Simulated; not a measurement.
# GeI2: how the settings move a single-point run

Aim: see which settings change the result for GeI2, by how much, and at what cost.

The COD entry's cell or inner coordinates are ideal or old and differ from later refinements, so a difference from it is no clean test against experiment.

Method: reference: DFT, PBEsol, PAW with the program's default frozen-core files, scalar-relativistic; levels and slopes on a fine mesh, independent-particle optical spectra.

1 further run of the same task is left out (it didn't finish). Runs told in other sessions of the task aren't counted.

**1. The system as given**

Symmetry: P-3m1, No. 164, trigonal system. The conventional cell has a = 4.199 Å, b = 4.199 Å, c = 6.886 Å, α = 90.00°, β = 90.00°, γ = 120.00°. Ge (site symmetry -3m) is surrounded by 6 I at 2.98 Å. Around I (site symmetry 3m) lie 3 Ge at 2.98 Å.

Coordinates:

```xyz
3
Lattice="4.1992 0.0000 0.0000 -2.0996 3.6366 0.0000 0.0000 0.0000 6.8861" Properties=species:S:1:pos:R:3 pbc="T T T"
Ge    0.0000    0.0000    0.0000
I     0.0000    2.4244    1.7289
I     2.0996    1.2122    5.1572
```

**2. Reference**

Contents of input.yaml:

```yaml
crystal:
  lattice:
    - [4.19919695598, 0.0, 0.0]
    - [-2.09959847799, 3.63661123938, 0.0]
    - [0.0, 0.0, 6.88606641534]
  atoms:
    - { symbol: Ge, position: [0.0, 0.0, 0.0] }
    - { symbol: I, position: [0.333333333333, 0.666666666667, 0.25106771014] }
    - { symbol: I, position: [0.666666666667, 0.333333333333, 0.74893228986] }
kpoints:
  mp_grid: { grid: [6, 6, 4] }
scf:
  occupations: { method: fixed }
hamiltonian:
  xc: pbesol
  pseudopotentials: { kind: paw }
output:
  forces: true
  stress: true
  eigenvalues: true
  eigenstates:
    nscf_kmesh: { grid: [10, 10, 6] }
    de_dk: true
    e_range: [-9, 11.82936987625]
  optics:
    e_range: [0, 25]
    de: 0.2
    sigma: 0.2
    bands: { spectra_wanted_up_to: 25 }
    nscf_kmesh: { grid: [10, 10, 6] }
checkpoint:
  write: ck
  write_wavefunctions: false
```

Command:

```sh
dft run input.yaml --threads 2 --pin off --max-ram 6144MiB --backend cpu --events-out ev --progress --plain --runs-dir out
```

The main lines of its log:

```text
[...]
Basis set: ecut = 420 eV, 2033 PW (Γ), exchange–correlation on 60×60×96 points (8 copies of the dense FFT grid, shifted against one another)
[...]
k-points: 24 of 144
[...]
SCF iter   1: F=—  HF=-19119.078751 eV  |F-HF|=—  |Δ(HF+E_count)|=         —  Δρ=1.58e-3  dr2=2.75e-3  ethr=1.77e-3  ⟨swp⟩=5.2  Hψ=2588  notcnv=0  defer=63
preconditioner: auto → Resta (q_TF=auto, 2.394 Å⁻¹)  ε∞=3.7  [insulator: Δε(μ)=1.812 eV  Ē_g=9.381 eV  n_scr=22 (ndim 8)  ℏωp=15.4 eV  f_vac=0.093  ε∞_Penn≈3.7]
SCF iter   2: F=—  HF=-19119.076480 eV  |F-HF|=—  |Δ(HF+E_count)|=   2.27e-3  Δρ=9.68e-4  dr2=8.53e-4  ethr=5.74e-6  ⟨swp⟩=2.2  Hψ=1279  notcnv=0  defer=69
[...]
SCF iter   9: F=—  HF=-19119.076662 eV  |F-HF|=—  |Δ(HF+E_count)|=   3.72e-9  Δρ=2.72e-7  dr2=9.08e-11  ethr=3.25e-12  ⟨swp⟩=2.1  Hψ=1220  notcnv=0  defer=42
SCF iter  10: F=-19119.076662 eV  HF=-19119.076662 eV  |F-HF|=0.00e0  |Δ(HF+E_count)|=  7.64e-11  Δρ=8.42e-8  dr2=8.60e-12  ethr=1.00e-12  ⟨swp⟩=12.5  Hψ=4670  notcnv=0
[...]
SCF converged after 10 iterations
Free energy (F): -19119.076662 eV
[...]
E sigma→0 (E₀):  -19119.076662 eV
Fermi energy:    5.864344 eV
[...]
  P = ⅓ Tr σ = 0.0086 GPa (0.086 kbar)
[...]
```

Wall time 40 s (2 threads of AMD EPYC 9R45 (Zen 5), shared host); peak memory 1.6 GiB.

**3. Changed: occupations.method methfessel_paxton, occupations.width 0.1, chi_scale 0.0, ecutrho_ratio 9**

Changes to input.yaml since step 2:

```diff
@@ -12,3 +12,4 @@
 scf:
-  occupations: { method: fixed }
+  occupations: { method: methfessel_paxton, width: 0.1 }
+  initial_density: { chi_scale: 0.0 }
 hamiltonian:
@@ -33 +34,3 @@
   write_wavefunctions: false
+basis:
+  ecutrho_ratio: 9
```

Command:

```sh
dft run input.yaml --threads 2 --pin off --max-ram 6144MiB --backend cpu --events-out ev --progress --plain --runs-dir out
```

The log of the run:

```text
Engine: dft
Pseudopotentials: kind: paw
Pseudopotential: Ge, paw, valence charge 14, recommended cutoff 420 eV (normal), Ge.paw
Pseudopotential: I, paw, valence charge 17, recommended cutoff 420 eV (normal), I.paw
Functional definition: PBEsol
  exchange = pbesol_x
  correlation = pbesol_c
Crystal: 3 atoms, lattice volume = 105.156 Å³
Basis set: ecut = 420 eV, 2033 PW (Γ), exchange–correlation on 90×90×144 points (8 copies of the dense FFT grid, shifted against one another)
Bands: 29, of which v1, the nominal top of the filled ones, is band 24 counted from 1 (23 counted from 0)
Symmetry: 12 space group operations
Space group: P-3m1 (ITA 164), of the structure as read, at distance tolerance 4.7e-5 Å
k-points: 24 of 144
Non-local potential: Ge, projectors of the file, l = 0: 2, l = 1: 2, l = 2: 3, l = 3: 1
Non-local potential: I, projectors of the file, l = 0: 2, l = 1: 2, l = 2: 2, l = 3: 2
PAW form: soft (Blöchl's): semilocal exchange-correlation on the pseudo side does not see the compensation charge
PAW frozen core: Ge, regenerated for the run's functional, and the local potential with it (the file was generated under x = pbe(κ = 0.804, μ = 0.2195149727645171), c = pbe(β = 0.06672455060314922))
PAW frozen core: I, regenerated for the run's functional, and the local potential with it (the file was generated under x = pbe(κ = 0.804, μ = 0.2195149727645171), c = pbe(β = 0.06672455060314922))
PAW one-centre angular grid: Ge, 590 points (default); XC on 64 Gauss nodes
PAW one-centre angular grid: I, 590 points (default); XC on 64 Gauss nodes
Initial density: superposition of atomic densities (chi_scale 0, normalization cell)
Initial wavefunctions: pseudopotential atomic-orbital guess
Functional: x = pbesol(κ = 0.804, μ = 0.12345679012345678), c = pbesol(β = 0.046)
SCF iter   1: F=—  HF=-19119.120821 eV  |F-HF|=—  |Δ(HF+E_count)|=         —  Δρ=1.13e-2  dr2=2.01e-1  ethr=3.10e-3  ⟨swp⟩=6.6  Hψ=3054  notcnv=0
preconditioner: auto → Resta (q_TF=auto, 2.394 Å⁻¹)  ε∞=3.6  [insulator: Δε(μ)=1.941 eV  Ē_g=9.480 eV  σ=0.100 eV  W_gap=1.00  n_scr=22 (ndim 8)  ℏωp=15.4 eV  f_vac=0.081  D(μ)=-0.00/eV (n_scr^D=0)  ε∞_Penn≈3.6]
SCF iter   2: F=—  HF=-19119.082550 eV  |F-HF|=—  |Δ(HF+E_count)|=   3.83e-2  S|Δr|=    0.00e0  Δρ=6.18e-3  dr2=3.98e-2  ethr=4.19e-4  ⟨swp⟩=2.0  Hψ=983  notcnv=0  defer=21
SCF iter   3: F=—  HF=-19119.076688 eV  |F-HF|=—  |Δ(HF+E_count)|=   5.86e-3  S|Δr|=    0.00e0  Δρ=1.80e-3  dr2=2.97e-3  ethr=8.30e-5  ⟨swp⟩=2.8  Hψ=1007  notcnv=0  defer=21
SCF iter   4: F=—  HF=-19119.076580 eV  |F-HF|=—  |Δ(HF+E_count)|=   1.08e-4  S|Δr|=    0.00e0  Δρ=4.85e-4  dr2=1.87e-4  ethr=6.19e-6  ⟨swp⟩=2.0  Hψ=1008  notcnv=0  defer=21
SCF iter   5: F=—  HF=-19119.076614 eV  |F-HF|=—  |Δ(HF+E_count)|=   3.36e-5  S|Δr|=    0.00e0  Δρ=1.47e-4  dr2=2.08e-5  ethr=3.89e-7  ⟨swp⟩=2.0  Hψ=1005  notcnv=0  defer=21
SCF iter   6: F=—  HF=-19119.076628 eV  |F-HF|=—  |Δ(HF+E_count)|=   1.37e-5  S|Δr|=    0.00e0  Δρ=5.06e-5  dr2=4.03e-6  ethr=4.33e-8  ⟨swp⟩=2.0  Hψ=1007  notcnv=0  defer=21
SCF iter   7: F=—  HF=-19119.076633 eV  |F-HF|=—  |Δ(HF+E_count)|=   5.09e-6  S|Δr|=    0.00e0  Δρ=1.44e-5  dr2=3.58e-7  ethr=8.40e-9  ⟨swp⟩=2.0  Hψ=877  notcnv=0  defer=21
SCF iter   8: F=—  HF=-19119.076633 eV  |F-HF|=—  |Δ(HF+E_count)|=   7.47e-7  S|Δr|=    0.00e0  Δρ=4.63e-6  dr2=2.80e-8  ethr=7.45e-10  ⟨swp⟩=2.1  Hψ=1218  notcnv=0  defer=21
SCF iter   9: F=—  HF=-19119.076634 eV  |F-HF|=—  |Δ(HF+E_count)|=   4.69e-8  S|Δr|=    0.00e0  Δρ=1.26e-6  dr2=3.67e-9  ethr=5.84e-11  ⟨swp⟩=2.0  Hψ=1248  notcnv=0  defer=21
SCF iter  10: F=—  HF=-19119.076634 eV  |F-HF|=—  |Δ(HF+E_count)|=   8.44e-9  S|Δr|=    0.00e0  Δρ=3.51e-7  dr2=2.56e-10  ethr=7.64e-12  ⟨swp⟩=2.0  Hψ=867  notcnv=0  defer=21
SCF iter  11: F=-19119.076634 eV  HF=-19119.076634 eV  |F-HF|=0.00e0  |Δ(HF+E_count)|=  4.80e-10  S|Δr|=    0.00e0  Δρ=8.23e-8  dr2=8.64e-12  ethr=1.00e-12  ⟨swp⟩=11.5  Hψ=4181  notcnv=0
SCF 1 converged in 11 iterations: F = -19119.076634 eV  dr2 = 8.64e-12
NSCF: frozen V_eff on 72 k-points
Optics k sum: 0 of 72 k-points
[...]
NSCF: frozen V_eff on 1 k-points
NSCF: frozen V_eff on 1 k-points
NSCF: frozen V_eff on 72 k-points
output.optics: what the bands over the 90 summed would add to eps1, eps2 and the energy-loss function is held between a lower and an upper bound (5 Lanczos steps). eps1, eps2 and their loss function (loss_summed_bands) are given on every row as the summed bands alone make them. Along an axis, on a row where the two bounds hold the loss function to about 1 % of the greater of itself and 0.5 % of |1/eps|, its cell (loss_completed) is given, with the completed eps1 and eps2 that it is formed of (a cell that is left empty reads nan in the table and null in the record). The two bounds hold it so along every axis on all 126 rows up to 25.000 eV. The run works to bound the rows up to 25.000 eV and no higher ones: a peak of the loss function over that energy may be left empty with no warning. To have the run work for it, set output.optics.bands.spectra_wanted_up_to to a higher energy. perfect_screening_sum, loss_f_sum_n_eff and, beside carriers, perfect_screening_limit are those of loss_summed_bands: over the bounded function the two sums would run over rows that are not all bounded, and lack what the bands left out lay past the top of the energy grid. Bounded is said of the bands left out alone, which are those that the basis at basis.ecutwfc holds: it says nothing of that cutoff, of the k-point mesh, of what the sum inside its cells errs by (eps2_relative_error), of the factors of all_electron_strengths, nor of how far the SCF is converged. The bands left out are taken at the k-points, and what their mean over the points' cells stands off that by is in neither bound: the run's estimate of it, which the test of a row counts in, is 0.02 % of |eps| at the most among the values given; where the mean stood off by over 0.5 % the points' spread read 0.1 to 3 times that
SCF converged after 11 iterations
Stability not checked: this state was not tested for a lower state beside it, because cold or Methfessel-Paxton smearing, or corrected tetrahedra, fill the levels in a way that the test cannot read (fill_not_monotonic; see scf.lower_state_search)
Free energy (F): -19119.076634 eV
Harris-Foulkes:  -19119.076634 eV  (|F-HF|=0.00e0)
Internal energy: -19119.076634 eV  (E = F + TS)
E sigma→0 (E₀):  -19119.076634 eV
Fermi energy:    6.781603 eV
Step filling:    the computed levels leave a gap of 1.8246 eV = 18.2 smearing widths at the electron count; against every level under it full and every level over it empty, smearing changes F+E_penalty+E_count by +6.74e-37 meV and its σ→0 estimate by -2.75e-35 meV
--- Per-component energies (eV) ---
  E_band       = -937.167813
  E_kinetic    = 486.754459
  E_local      = -6743.151449  (includes V_loc(G=0)·N_el)
  E_nonlocal   = 235.497046
  E_hartree    = 3268.177384
  E_xc         = -328.451330
  E_vxc        = -320.140939  (∫ρ·V_xc dr)
  E_paw        = -11444.188992  (= ΣΔE_a)
  E_vpaw       = -1132.481666  (= ΣTr[D̂ρ^β])
  E_aug_tail   = 0.000010  (compensation charges beyond the density's cutoff)
  E_ewald      = -4595.455983
  E_core_change = 1.742220  (= ΣΔE_core)
  E_smearing   = 0.000000  (= −TS)
  E_closure    = 0.000000  (closes the sum)
  Σ components = -19119.076634   (vs F -19119.076634, Δ=0.00e0)
--- Forces (eV/Å), atoms counted from 1 ---
  atom   1  Ge    -0.00000000     0.00000000     0.00000000
  atom   2  I      0.00000000    -0.00000000     0.00590629
  atom   3  I      0.00000000     0.00000000    -0.00590629
  max |Σ_I F_I| component: 8.22e-32 eV/Å
--- Stress (GPa, compression-positive) ---
       -0.006180       0.000000       0.000000
        0.000000      -0.006180       0.000000
        0.000000       0.000000       0.038219
  P = ⅓ Tr σ = 0.0086 GPa (0.086 kbar)
--- Band table (eV; the first three rows and the last of 24) ---
  k-point 0: bands = ["-38.5381", "-38.5379", "-38.5379", "-38.5378", "-38.5374", "-38.5374", "-38.5345", "-38.5345", "-38.5345", "-38.5345", "-18.3928", "-18.3928", "-18.3904", "-18.3880", "-18.3880", "-7.2362", "-6.2717", "-1.1169", "4.6133", "4.6133", "4.6315", "4.7522", "4.7522", "4.7644", "7.9409", "8.5146", "8.5146", "12.1840", "12.9346"]
  k-point 1: bands = ["-38.5380", "-38.5378", "-38.5378", "-38.5378", "-38.5375", "-38.5375", "-38.5346", "-38.5346", "-38.5345", "-38.5345", "-18.3928", "-18.3928", "-18.3904", "-18.3880", "-18.3880", "-7.1716", "-6.3769", "-0.9520", "3.8115", "4.5597", "4.5597", "4.8265", "4.8265", "5.4735", "7.8159", "8.4325", "8.4325", "12.3915", "12.7852"]
  k-point 2: bands = ["-38.5379", "-38.5379", "-38.5377", "-38.5377", "-38.5376", "-38.5376", "-38.5346", "-38.5346", "-38.5345", "-38.5345", "-18.3928", "-18.3928", "-18.3904", "-18.3880", "-18.3880", "-7.0869", "-6.5008", "-0.7739", "3.3806", "4.5269", "4.5269", "4.8806", "4.8806", "5.7905", "7.6890", "8.3528", "8.3528", "12.1430", "12.9925"]
  k-point 23: bands = ["-38.5380", "-38.5380", "-38.5378", "-38.5378", "-38.5373", "-38.5373", "-38.5342", "-38.5341", "-38.5341", "-38.5341", "-18.3943", "-18.3943", "-18.3886", "-18.3869", "-18.3869", "-6.0752", "-6.0752", "-1.8995", "1.9939", "1.9939", "2.3449", "4.6111", "4.6111", "5.6989", "8.8250", "8.8250", "9.5007", "12.9503", "13.4287"]
--- Fermi surface from the table of eigenstates not read: on its mesh, or on one of the eight of every second point, the electrons fill whole bands (an insulator's do; a metal wants a denser output.eigenstates.nscf_kmesh) ---
```

Run time: 44 s. Hardware: 2 threads of AMD EPYC 9R45 (Zen 5), shared host; peak memory 1.7 GiB.

Changing the smearing, start and numerical grids leaves the energy as it was (0.0 meV/atom).

**4. All runs together**

| run | ending | energy change | pressure (GPa) | gap (eV) | force (eV/Å) | cycles | time |
| --- | --- | --- | --- | --- | --- | --- | --- |
| reference | converged | 0 | 0.0 | 1.82 | 0.01 | - | 40 s |
| 1: occupations.method methfessel_paxton, occupations.width 0.1, chi_scale 0.0, ecutrho_ratio 9 | converged | 0.0 meV/atom (σ→0) | 0.0 | 1.82 | 0.01 | 11 | 44 s |

Residual by cycle in the longest SCF loop of each run; runs are numbered as in the table. The quantity is the density residual dr2, in eV.

| cycle | reference | run 1 |
| --- | --- | --- |
| 1 | 0.00275 | 0.201 |
| 2 | 8.5e-4 | 0.0398 |
| 3 | 1.6e-4 | 0.00297 |
| 4 | 1.1e-5 | 1.9e-4 |
| 5 | 1.8e-6 | 2.1e-5 |
| 6 | 2.0e-7 | 4.0e-6 |
| 7 | 1.9e-8 | 3.6e-7 |
| 8 | 1.6e-9 | 2.8e-8 |
| 9 | 9.1e-11 | 3.7e-9 |
| 10 | 8.6e-12 | 2.6e-10 |
| 11 | - | 8.6e-12 |

What this shows: Changing the smearing, start and numerical grids leaves the energy as it was (0.0 meV/atom). The gap of the reference lacks spin-orbit coupling, though the cell holds I.

These are semilocal Kohn-Sham gaps, which aren't the measured quantity. Such gaps usually fall short of the measured ones; spin-orbit coupling, left out here, narrows gaps with I, so the two errors partly cancel.
